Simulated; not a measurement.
# IrRu(001) (P-6m2 bulk, slab 13 Å thick): what a tunnelling microscope would see, part 2 of 2

Aim: relax IrRu(001) (P-6m2 bulk, slab 13 Å thick), then simulate its STM images at several biases.

DFT PBE, scalar-relativistic, plane waves, PAW. The steps go on from the part before.

### Step 3. Densities by energy window

The windows are in eV from the zero of bias; a denser mesh resolves them.

input.yaml reads:

```yaml
crystal:
  lattice:
    - [2.72491108, 0.0, 0.0]
    - [-1.36245554, 2.35984222, 0.0]
    - [0.0, 0.0, 29.9920930033]
  atoms:
    - { symbol: Ir, position: [0.0, 0.0, 0.2834080302] }
    - { symbol: Ru, position: [0.6666666668, 0.3333333332, 0.35560535] }
    - { symbol: Ir, position: [0.0, 0.0, 0.4278026802] }
    - { symbol: Ru, position: [0.6666666668, 0.3333333332, 0.500746292] }
    - { symbol: Ir, position: [0.0, 0.0, 0.5736476518] }
    - { symbol: Ru, position: [0.6666666668, 0.3333333332, 0.6463276239] }
    - { symbol: Ir, position: [0.0, 0.0, 0.7171722383] }
basis:
  ecutwfc: 420.0
  fft_grid_basis: typed
kpoints:
  mp_grid: { grid: [21, 21, 1] }
hamiltonian:
  xc: pbe
  pseudopotentials: { kind: paw }
scf:
  occupations: { method: gaussian, width: 0.1 }
output:
  forces: true
  eigenvalues: true
  band_densities:
    - { e_range: [-2.0, -1.0] }
    - { e_range: [-1.0, -0.5] }
    - { e_range: [-0.5, -0.25] }
    - { e_range: [-0.25, 0.0] }
    - { e_range: [0.0, 0.25] }
    - { e_range: [0.25, 0.5] }
    - { e_range: [0.5, 1.0] }
    - { e_range: [1.0, 1.5] }
  band_residual_tolerance: 1.0e-05
  write_potential: true
  elf: true
  write_density: true
  volumetric_format: npy
efield:
  axis: 3
  dipole_correction: true
  ramp_width: 0.04
checkpoint:
  read: start.run
  write: ck
  compress: false
  write_wavefunctions: false
  write_every: 100000
```

Command:

```bash
$ dft run input.yaml --threads 1 --pin off --max-ram 2211MiB --backend cpu --events-out ev --progress --plain --runs-dir out
```

Output:

```text
Warning: RAYON_NUM_THREADS=1 ignored (pool sized by the plan → 1); use --threads N
Engine: dft, aarch64-unknown-linux-gnu
Pseudopotentials: kind: paw
Pseudopotential: Ir, paw, valence charge 17, recommended cutoff 420 eV (normal), Ir.paw
Pseudopotential: Ru, paw, valence charge 16, recommended cutoff 420 eV (normal), Ru.paw
Functional definition: PBE
  parameter kappa = 0.804
  parameter beta = 0.06672455060314922
  exchange = pbe_x(kappa = kappa, mu = beta*pi^2/3)
  correlation = pbe_c(beta = beta)
Crystal: 7 atoms, lattice volume = 192.860 Å³
Basis set: ecut = 420 eV, 3815 PW (Γ), exchange–correlation on 40×40×432 points (8 copies of the dense FFT grid, shifted against one another)
Bands: 70, of which v1, the nominal top of the filled ones, is band 58 counted from 1 (57 counted from 0)
Symmetry: 6 space group operations
Space group: P3m1 (ITA 156), of the structure as read, at distance tolerance 5.8e-5 Å
k-points: 48 of 441 (time reversal used)
Non-local potential: Ir, projectors of the file, l = 0: 3, l = 1: 2, l = 2: 2, l = 3: 1
Non-local potential: Ru, projectors of the file, l = 0: 3, l = 1: 2, l = 2: 2, l = 3: 1
PAW form: soft (Blöchl's): semilocal exchange-correlation on the pseudo side does not see the compensation charge
PAW one-centre angular grid: Ir, 590 points (default); XC on 64 Gauss nodes
PAW one-centre angular grid: Ru, 590 points (default); XC on 64 Gauss nodes
Initial density: read from a saved state, or passed on in memory by an earlier SCF of this step, an earlier step, the calling program or the single point that the run made first
Initial wavefunctions: pseudopotential atomic-orbital guess
Functional: x = pbe(κ = 0.804, μ = 0.2195149727645171), c = pbe(β = 0.06672455060314922)
iter 1 solved again at ethr=1.52e-5 eV; its pass at ethr=3.10e-3 eV (dr2=1.76e-2 eV) is discarded
SCF iter   1: F=—  HF=-65375.888344 eV  |F-HF|=—  |Δ(HF+E_count)|=         —  Δρ=1.74e-3  dr2=1.81e-2  ethr=1.52e-5  p=0.001 e·Å  D=6.21e-4 V/Å  ΔV_dip=-0.02 eV  dr2_dipole=4.34e-4  V_vac-E_F(+/−)=5.38/5.40 eV  ⟨swp⟩=3.1  Hψ=21316  notcnv=0
efield: sawtooth ramp at fractional position 0.9800 (handed on by an earlier solve), width 0.0400; the density the first Hamiltonian is built on has a dipole p = 0.001 e·Å; the dipole correction subtracts the counter field D = 6.21e-4 V/Å, which shifts the + side's vacuum level by -0.02 eV against the − side's; the planar-averaged density in the ramp window peaks in size at 1.2e-6 e/Å³
preconditioner: auto → LDOS  [metal: Δε(μ)=0.004 eV  Ē_g=5.704 eV  σ=0.100 eV  W_gap=0.02  n_scr=22 (ndim 8)  ℏωp=20.7 eV  f_vac=0.451  D(μ)=7.36/eV (n_scr^D=24)  β→1.0]
SCF iter   2: F=—  HF=-65375.887183 eV  |F-HF|=—  |Δ(HF+E_count)|=   1.16e-3  Δρ=9.17e-4  dr2=2.68e-3  ethr=1.52e-5  p=0.000 e·Å  D=3.88e-4 V/Å  ΔV_dip=-0.01 eV  dr2_dipole=2.08e-5  V_vac-E_F(+/−)=5.42/5.43 eV  ⟨swp⟩=1.6  Hψ=3737  notcnv=0
SCF iter   3: F=—  HF=-65375.886890 eV  |F-HF|=—  |Δ(HF+E_count)|=   2.93e-4  Δρ=1.35e-4  dr2=1.27e-4  ethr=2.31e-6  p=0.001 e·Å  D=4.80e-4 V/Å  ΔV_dip=-0.01 eV  dr2_dipole=2.62e-7  V_vac-E_F(+/−)=5.41/5.43 eV  ⟨swp⟩=1.7  Hψ=3974  notcnv=0
SCF iter   4: F=—  HF=-65375.886889 eV  |F-HF|=—  |Δ(HF+E_count)|=   1.19e-6  Δρ=3.95e-5  dr2=1.20e-5  ethr=1.09e-7  p=0.000 e·Å  D=4.40e-4 V/Å  ΔV_dip=-0.01 eV  dr2_dipole=7.85e-8  V_vac-E_F(+/−)=5.42/5.43 eV  ⟨swp⟩=2.3  Hψ=5191  notcnv=0
SCF iter   5: F=—  HF=-65375.887267 eV  |F-HF|=—  |Δ(HF+E_count)|=   3.78e-4  Δρ=1.11e-5  dr2=1.03e-6  ethr=1.03e-8  p=0.000 e·Å  D=4.40e-4 V/Å  ΔV_dip=-0.01 eV  dr2_dipole=2.95e-8  V_vac-E_F(+/−)=5.42/5.43 eV  ⟨swp⟩=2.2  Hψ=4804  notcnv=0
SCF iter   6: F=—  HF=-65375.887267 eV  |F-HF|=—  |Δ(HF+E_count)|=   1.49e-7  Δρ=6.29e-6  dr2=2.45e-7  ethr=8.62e-11  p=0.000 e·Å  D=4.35e-4 V/Å  ΔV_dip=-0.01 eV  dr2_dipole=3.85e-13  V_vac-E_F(+/−)=5.42/5.43 eV  ⟨swp⟩=21.5  Hψ=32403  notcnv=0
SCF iter   7: F=-65375.887267 eV  HF=-65375.887267 eV  |F-HF|=9.14e-9  |Δ(HF+E_count)|=   3.66e-8  Δρ=1.91e-6  dr2=1.77e-8  ethr=8.62e-11  p=0.000 e·Å  D=4.33e-4 V/Å  ΔV_dip=-0.01 eV  dr2_dipole=1.19e-11  V_vac-E_F(+/−)=5.42/5.43 eV  ⟨swp⟩=15.6  Hψ=28110  notcnv=0
SCF 1 converged in 7 iterations: F = -65375.887267 eV  dr2 = 1.77e-8
NSCF: frozen V_eff on 47 k-points
efield: sawtooth ramp at fractional position 0.9800 (kept from the solve that this one continues, or follows in the run), width 0.0400; the density the first Hamiltonian is built on has a dipole p = 0.000 e·Å; the dipole correction subtracts the counter field D = 4.33e-4 V/Å, which shifts the + side's vacuum level by -0.01 eV against the − side's; the planar-averaged density in the ramp window peaks in size at 1.2e-6 e/Å³
WARN: The output density's exchange-correlation potential varies sharply where the density is thin. Do not read a vacuum level from v_tot or v_xc, or from such a field of the output density. On a cell that repeats whose density bears no net charge and no dipole along the vacuum's axis use v_es (v_loc + v_h of the components); under efield.dipole_correction with no amplitude use v_es + v_field, which holds any external_charges[].barrier, or the levels of the report's work_function block, which leave it out; under a non-zero efield.amplitude the vacuum is tilted and has no level; on a cell that repeats and bears such a dipole with no correction it is tilted too, and efield.dipole_correction with no amplitude gives each side of its ramp a level where efield: is served; in a cell that repeats whose density bears a net charge (total_charge, or a fill off its count) it is curved and has none; of a slab under crystal.periodic whose density bears no net charge use v_es, which has a level on each side, short of where the two are joined; of another it falls or rises all the way out and has none; of a slab beside external_charges read slab_vacuum_level instead, which it has where they leave it neutral. The grid or the basis barely resolves most such structure, and the values can differ between equally converged runs; as a rule a tighter scf.convergence.dr2_threshold does not remove it. Where the density itself ripples (under the LDA too) a higher basis.ecutwfc lessens it. The files hold the spikes' plane waves up to the density's cutoff. Files: v_tot_of_output_density and the like, and their columns of v_z.tsv (output.write_potential); v_xc_of_output_density and the like, and their columns of v_comp_z.tsv (output.write_potential_components). Measured: with its Gaussian average of σ = 0.25 Å subtracted twice, the exchange-correlation potential is over 0.1 eV at 48 of the grid points where the equally averaged density (valence and model cores) is under 1e-3 e/Å³, and 0.166 eV at the most among them, at an averaged density of 6.7e-9 e/Å³. The input density's (outcome.potential() and, of a run that writes arrays, v_tot and v_xc) is over 0.1 eV, so measured, at 6 points of its own thin density, 0.102 eV at the most. See output.write_potential in the manual, Limitations
SCF converged after 7 iterations
Free energy (F): -65375.887267 eV
Harris-Foulkes:  -65375.887267 eV  (|F-HF|=9.14e-9)
Internal energy: -65375.850214 eV  (E = F + TS)
E sigma→0 (E₀):  -65375.868741 eV
Entropy (-TS):   -0.037053 eV (-5.293 meV/atom)
Fermi energy:    9.898466 eV
Dipole field:    D = 0.000438 V/Å  (p = 0.000467 e·Å, saw-weighted, corrected)
Work function:   Φ+ = 5.4198 eV   Φ− = 5.4330 eV
Levels:          The Fermi level and band energies are counted from a zero that moves with the ramp; work functions are not
--- Per-component energies (eV) ---
  E_band       = -2214.874519
  E_kinetic    = 4025.887926
  E_local      = -239131.618260  (includes V_loc(G=0)·N_el)
  E_nonlocal   = 1321.238850
  E_hartree    = 117537.338739
  E_xc         = -1639.790344
  E_vxc        = -1912.963479  (∫ρ·V_xc dr)
  E_paw        = -47275.540886  (= ΣΔE_a)
  E_vpaw       = -1592.091598  (= ΣTr[D̂ρ^β])
  E_aug_tail   = -0.000300  (compensation charges beyond the density's cutoff)
  E_efield     = 0.000000  (sawtooth field / dipole correction)
  E_vefield    = -0.001016  (∫n·V_field dr)
  E_ewald      = 99786.634059
  E_smearing   = -0.037053  (= −TS)
  E_closure    = 0.000000  (closes the sum)
  Σ components = -65375.887267   (vs F -65375.887267, Δ=0.00e0)
--- Forces (eV/Å), atoms counted from 1 ---
  atom   1  Ir     0.00000000     0.00000000     0.28762494
  atom   2  Ru    -0.00000000     0.00000000    -0.38437166
  atom   3  Ir     0.00000000    -0.00000000     0.04209668
  atom   4  Ru     0.00000000     0.00000000     0.00587829
  atom   5  Ir     0.00000000    -0.00000000     0.02908128
  atom   6  Ru     0.00000000     0.00000000    -0.11462543
  atom   7  Ir     0.00000000    -0.00000000     0.13431492
  max |Σ_I F_I| component: 9.93e-7 eV/Å
--- Band table (eV; the first three rows and the last of 48) ---
  k-point 0: bands = ["-83.0371", "-83.0178", "-82.4914", "-82.4285", "-63.4005", "-63.3723", "-63.3117", "-39.9429", "-39.9172", "-39.6139", "-39.6139", "-39.5954", "-39.5954", "-39.3141", "-39.2376", "-39.0937", "-39.0937", "-39.0313", "-39.0313", "-33.4410", "-33.4108", "-33.3458", "-32.9841", "-32.9841", "-32.9549", "-32.9549", "-32.8973", "-32.8973", "0.1090", "0.6284", "1.5552", "1.6926", "2.9902", "3.2175", "3.4574", "6.1092", "6.1092", "6.1262", "6.2238", "6.2238", "6.4600", "6.7179", "6.7179", "6.7758", "6.7968", "6.7968", "6.8102", "7.0075", "7.0075", "7.1898", "7.1898", "7.3253", "7.4347", "7.4347", "8.1605", "8.1605", "8.5740", "8.7301", "8.7301", "9.4340", "9.4340", "9.8828", "9.8828", "10.0138", "10.3759", "10.4126", "10.4126", "10.6118", "10.6118", "10.6200"]
  k-point 1: bands = ["-83.0362", "-83.0169", "-82.4905", "-82.4276", "-63.3984", "-63.3702", "-63.3096", "-39.9409", "-39.9154", "-39.6272", "-39.6171", "-39.6087", "-39.5986", "-39.3123", "-39.2358", "-39.1069", "-39.0969", "-39.0445", "-39.0345", "-33.4390", "-33.4087", "-33.3439", "-32.9998", "-32.9878", "-32.9706", "-32.9586", "-32.9130", "-32.9010", "0.1979", "0.7159", "1.6440", "1.7830", "3.0574", "3.2890", "3.5321", "5.9516", "6.1277", "6.1650", "6.1742", "6.2905", "6.4148", "6.6413", "6.6785", "6.7411", "6.7781", "6.8130", "6.8538", "6.9924", "7.0643", "7.0879", "7.2440", "7.3777", "7.4279", "7.4921", "8.0876", "8.1214", "8.4306", "8.6807", "8.7030", "9.3963", "9.4104", "9.5706", "9.7810", "9.8724", "10.0242", "10.4165", "10.6134", "10.6342", "10.6398", "11.1318"]
  k-point 2: bands = ["-83.0335", "-83.0142", "-82.4878", "-82.4249", "-63.3922", "-63.3640", "-63.3034", "-39.9352", "-39.9101", "-39.6658", "-39.6473", "-39.6263", "-39.6078", "-39.3071", "-39.2306", "-39.1452", "-39.1061", "-39.0826", "-39.0436", "-33.4330", "-33.4026", "-33.3386", "-33.0452", "-33.0160", "-32.9986", "-32.9694", "-32.9585", "-32.9117", "0.4581", "0.9704", "1.9008", "2.0451", "3.2480", "3.4919", "3.7436", "5.7061", "5.8994", "6.0787", "6.1971", "6.3466", "6.3647", "6.4842", "6.5762", "6.6364", "6.6889", "6.9142", "6.9482", "7.0108", "7.0816", "7.2334", "7.2583", "7.4000", "7.4749", "7.6572", "7.8090", "8.0309", "8.2113", "8.4828", "8.6425", "9.0070", "9.2288", "9.3505", "9.6942", "9.8462", "10.2703", "10.4225", "10.6782", "10.7081", "11.0877", "11.9148"]
  k-point 47: bands = ["-82.9902", "-82.9709", "-82.4446", "-82.3818", "-63.2911", "-63.2630", "-63.2024", "-40.0255", "-40.0189", "-40.0063", "-40.0003", "-39.8454", "-39.8228", "-39.5009", "-39.4966", "-39.4371", "-39.4335", "-39.2222", "-39.1466", "-33.4640", "-33.4632", "-33.4344", "-33.4342", "-33.3772", "-33.3771", "-33.3406", "-33.3088", "-33.2466", "3.7776", "4.1664", "4.3891", "4.4599", "4.5452", "4.6236", "4.6952", "4.7734", "5.2282", "5.3170", "5.3573", "5.4650", "5.5910", "5.8911", "6.1519", "6.2033", "6.7313", "6.8020", "6.8529", "6.8779", "6.8888", "6.9581", "8.0333", "8.1208", "8.3246", "8.8035", "9.6909", "10.0662", "10.0872", "10.3502", "10.4106", "10.4213", "10.4392", "10.6583", "10.7220", "14.7966", "15.3383", "16.0726", "16.5997", "16.6116", "17.0162", "17.0405"]
--- Band densities, each state counted as filled ---
  window                                       electrons  max residual (eV)  cut levels
  e_range: [-2, -1]                             7.487528             3.3e-9           0
  e_range: [-1, -0.5]                           3.210884             3.4e-9           0
  e_range: [-0.5, -0.25]                        1.505669             3.5e-9           0
  e_range: [-0.25, 0]                           1.977324             3.3e-6           0
  e_range: [0, 0.25]                            1.764172             3.1e-6           0
  e_range: [0.25, 0.5]                          2.027211             3.5e-6           0
  e_range: [0.5, 1]                             5.977324             3.4e-6           0
  e_range: [1, 1.5]                             4.653061             3.3e-6           0
```

Wall time 5.9 min (1 thread of Arm Neoverse N1, shared host); peak memory 0.84 GiB.

From the log: work function 5.42 eV.

band_densities.tsv:

```
# window	n_electrons	max_residual_ev	n_cut_levels
# fermi_ev = 9.898466
# range_zeros_ev = 9.898466
# range_zeros_ev: from where a range's energies are measured, in spin up and in spin down where the run solves two channels
e_range_-2_-1	7.487528	3.343e-9	0
e_range_-1_-0.5	3.210884	3.432e-9	0
e_range_-0.5_-0.25	1.505669	3.511e-9	0
e_range_-0.25_0	1.977324	3.300e-6	0
e_range_0_0.25	1.764172	3.145e-6	0
e_range_0.25_0.5	2.027211	3.467e-6	0
e_range_0.5_1	5.977324	3.360e-6	0
e_range_1_1.5	4.653061	3.341e-6	0
```

### Step 4. Tersoff–Hamann images

Tersoff–Hamann simulation (s-wave tip); biases are sample biases.

Images at several biases, each described by its contrast.

```tsv
bias	height (Å)	bright/dark	brightest over
−2.00 V	2.5	1.3	top Ir atoms
−1.00 V	2.5	1.4	top Ir atoms
−0.50 V	2.5	1.5	top Ir atoms
−0.25 V	2.5	1.5	top Ir atoms
+0.25 V	2.5	1.8	top Ir atoms
+0.50 V	2.5	2.2	top Ir atoms
+1.00 V	2.5	2.2	top Ir atoms
+1.50 V	2.5	1.9	top Ir atoms
```

The slab has states at the Fermi level, though not all of them need reach the top face. Its work function (top face) is 5.42 eV.

Constant-current image at a set point of 4.7 × 10⁻⁵ e/Å³, bias −0.25 V (filled states), over one surface cell. Columns run along a, rows up along b; exposed atoms at Ir (0.00, 1.00), Ru (0.67, 0.33).

Ten even steps from ' ' (0.00 pm) to '@' (4.98 pm):
```
@@%%##**==::::::::==**##%%@@
%%##**==--::::::--==**##%%%%
##**==--::....::--==**######
++==--::......::--==++++++++
--::::........::::----====--
::::::......::::::::::::::::
..::::::::::::..............
::::------::::..          ..
--========--::..        ..::
++******++--::..      ..::--
########++==::..    ..::==++
%%%%%%##++==::..  ..::==++##
@@@@%%##++--::....::--++##%%
@@@@%%##++--::..::--++##%%@@
```

The brightest spots lie over the top Ir atoms; the darkest points are over the Ru atoms about 2.1 Å below the slab's top atoms. The corrugation is 5 pm at a mean tip height of 3.5 Å. So weak a contrast depends on the k-mesh and on the tip.

Constant-current image at a set point of 7.5 × 10⁻⁶ e/Å³, bias +0.25 V (empty states), over one surface cell. Columns run along a, rows up along b; exposed atoms at Ir (0.00, 1.00), Ru (0.67, 0.33).

Values in pm, 14 rows by 14 columns:
```
3.92 3.61 3.03 2.29 1.52 0.89 0.53 0.53 0.89 1.52 2.29 3.03 3.61 3.92
3.46 3.03 2.40 1.69 1.02 0.55 0.37 0.55 1.02 1.69 2.40 3.03 3.46 3.61
2.76 2.29 1.69 1.07 0.56 0.27 0.27 0.56 1.07 1.69 2.29 2.76 3.02 3.02
1.97 1.52 1.02 0.56 0.23 0.11 0.23 0.56 1.02 1.52 1.97 2.27 2.38 2.27
1.23 0.89 0.55 0.27 0.11 0.11 0.27 0.55 0.89 1.23 1.50 1.65 1.65 1.50
0.70 0.53 0.37 0.27 0.23 0.27 0.37 0.53 0.70 0.86 0.97 1.00 0.97 0.86
0.51 0.53 0.55 0.56 0.56 0.55 0.53 0.51 0.49 0.48 0.47 0.47 0.48 0.49
0.70 0.89 1.02 1.07 1.02 0.89 0.70 0.49 0.30 0.17 0.13 0.17 0.30 0.49
1.23 1.52 1.69 1.69 1.52 1.23 0.86 0.48 0.17 0.00 0.00 0.17 0.48 0.86
1.97 2.29 2.40 2.29 1.97 1.50 0.97 0.47 0.13 0.00 0.13 0.47 0.97 1.50
2.76 3.03 3.03 2.76 2.27 1.65 1.00 0.47 0.17 0.17 0.47 1.00 1.65 2.27
3.46 3.61 3.46 3.02 2.38 1.65 0.97 0.48 0.30 0.48 0.97 1.65 2.38 3.02
3.92 3.92 3.61 3.02 2.27 1.50 0.86 0.49 0.49 0.86 1.50 2.27 3.02 3.61
4.09 3.92 3.46 2.76 1.97 1.23 0.70 0.51 0.70 1.23 1.97 2.76 3.46 3.92
```

The brightest spots lie over the top Ir atoms; the darkest points are over the Ru atoms about 2.1 Å below the slab's top atoms. The corrugation is 4 pm at a mean tip height of 4.0 Å. So weak a contrast depends on the k-mesh and on the tip.

### Step 5. More from the same densities

Decay of the current with height.

Near 4 Å the plane average falls as exp(−2.51 z/Å), a factor of 12 per ångström, which gives an apparent barrier of 6.0 eV (0.952 eV Å² times the slope squared). The vacuum level lies 5.42 eV above zero bias.

Shares of each window's states by atomic plane (%), top plane first:

| window (eV) | states | 1 Ir | 2 Ru | 3 Ir | 4 Ru | 5 Ir | 6 Ru | 7 Ir |
| --- | --- | --- | --- | --- | --- | --- | --- | --- |
| -2 to -1 | 7.49 | 17 | 13 | 11 | 15 | 12 | 13 | 19 |
| -1 to -0.5 | 3.21 | 17 | 14 | 11 | 16 | 11 | 13 | 18 |
| -0.5 to -0.25 | 1.51 | 20 | 14 | 8 | 16 | 9 | 14 | 19 |
| -0.25 to +0 | 1.98 | 16 | 18 | 10 | 10 | 10 | 19 | 18 |
| +0 to +0.25 | 1.76 | 16 | 16 | 11 | 15 | 11 | 15 | 15 |
| +0.25 to +0.5 | 2.03 | 16 | 16 | 11 | 13 | 10 | 16 | 17 |
| +0.5 to +1 | 5.98 | 12 | 16 | 14 | 17 | 14 | 16 | 12 |
| +1 to +1.5 | 4.65 | 11 | 18 | 12 | 18 | 12 | 18 | 11 |

### Step 6. What came out

What follows sums up all 2 parts.

| quantity | value |
| --- | --- |
| work function, top face | 5.42 eV |
| gap of the slab on its mesh | none (metal) |
| corrugation at −0.25 V, tip 3.5 Å up | 5 pm |
| corrugation at +0.25 V, tip 4.0 Å up | 4 pm |

What this shows: At −0.25 V the brightest spots lie over the top Ir atoms; the darkest points are over the Ru atoms about 2.1 Å below the slab's top atoms. At +0.25 V the brightest spots lie over the top Ir atoms; the darkest points are over the Ru atoms about 2.1 Å below the slab's top atoms. A real tip's own states and forces would change the contrast.
